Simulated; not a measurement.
HfTaN2: band structure with r2SCAN

HfTaN2:

```
Ta Hf N
1.0
     1.58632    0.91586    5.13439
    -1.58632    0.91586    5.13439
     0.00000   -1.83172    5.13439
Ta Hf N
1 1 2
Direct
  0.50000 0.50000 0.50000
  0.00000 0.00000 0.00000
  0.74970 0.74970 0.74970
  0.25030 0.25030 0.25030
```

The cell comes from a database or a generator and needn't be the stable form of this composition.

- Program: an electronic-structure code
- Task: band structure
- Functional: r2SCAN
- Potentials or basis: built-in PAW
- Cutoff: 500 eV (not typed: the program's choice for these potentials)
- k mesh: 10 × 10 × 10
- Occupations: fermi-dirac, width 0.05 eV
- Spin: spin-orbit coupling, no magnetisation
- Path: [["G", "L", "B1"], ["B", "Z", "G", "X"], ["Q", "F", "P1", "Z"], ["L", "P"]]
- Points for each segment of the path: 14

| Property | Result |
| --- | --- |
| Pressure | -3.4 GPa |
| Largest force | 0.085 eV/Å |
| Band gap on the k mesh | none (metal or under the smearing width) |

Forces in eV/Å, atoms in the order of the input:
```
Ta   0.000  0.000  0.000
Hf   0.000  0.000  0.000
N    0.000  0.000  0.085
N    0.000  0.000 -0.085
```

Stress tensor (GPa, compression positive):
```
-3.55  0.00  0.00
 0.00 -3.55  0.00
 0.00  0.00 -3.10
```

Levels at the corners of the path, in eV from the Fermi level:
| point | band 45 | band 46 | band 47 | band 48 | band 49 | band 50 | band 51 | band 52 |
| --- | --- | --- | --- | --- | --- | --- | --- | --- |
| Γ | -3.57 | -3.57 | -1.44 | -1.44 | -1.38 | -1.38 | -1.02 | -1.02 |
| L | -5.96 | -5.96 | -1.70 | -1.70 | -0.78 | -0.78 | 2.45 | 2.45 |
| B1 | -6.22 | -6.22 | -0.45 | -0.45 | -0.33 | -0.33 | 1.60 | 1.60 |
| B | -6.22 | -6.22 | -0.45 | -0.45 | -0.33 | -0.33 | 1.60 | 1.60 |
| Z | -5.84 | -5.84 | -0.58 | -0.58 | -0.18 | -0.18 | 0.00 | 0.00 |
| Γ | -3.57 | -3.57 | -1.44 | -1.44 | -1.38 | -1.38 | -1.02 | -1.02 |
| X | -6.16 | -6.16 | -0.56 | -0.56 | 0.58 | 0.58 | 0.85 | 0.85 |
| Q | -6.16 | -6.16 | -0.56 | -0.56 | 0.58 | 0.58 | 0.85 | 0.85 |
| F | -4.56 | -4.56 | -4.26 | -4.26 | 2.24 | 2.24 | 2.49 | 2.49 |
| P1 | -4.61 | -4.61 | -3.84 | -3.84 | 2.01 | 2.01 | 2.24 | 2.24 |
| Z | -5.84 | -5.84 | -0.58 | -0.58 | -0.18 | -0.18 | 0.00 | 0.00 |
| L | -5.96 | -5.96 | -1.70 | -1.70 | -0.78 | -0.78 | 2.45 | 2.45 |
| P | -4.61 | -4.61 | -3.84 | -3.84 | 2.01 | 2.01 | 2.24 | 2.24 |

Run time: 5.2 min on 2 threads of AMD EPYC 7571 (shared host), peak memory 1.1 GiB.

Caveat: the PAW data sets come from PBE, with cores solved anew for the run's functional, which leaves a small shift of forces and pressure.
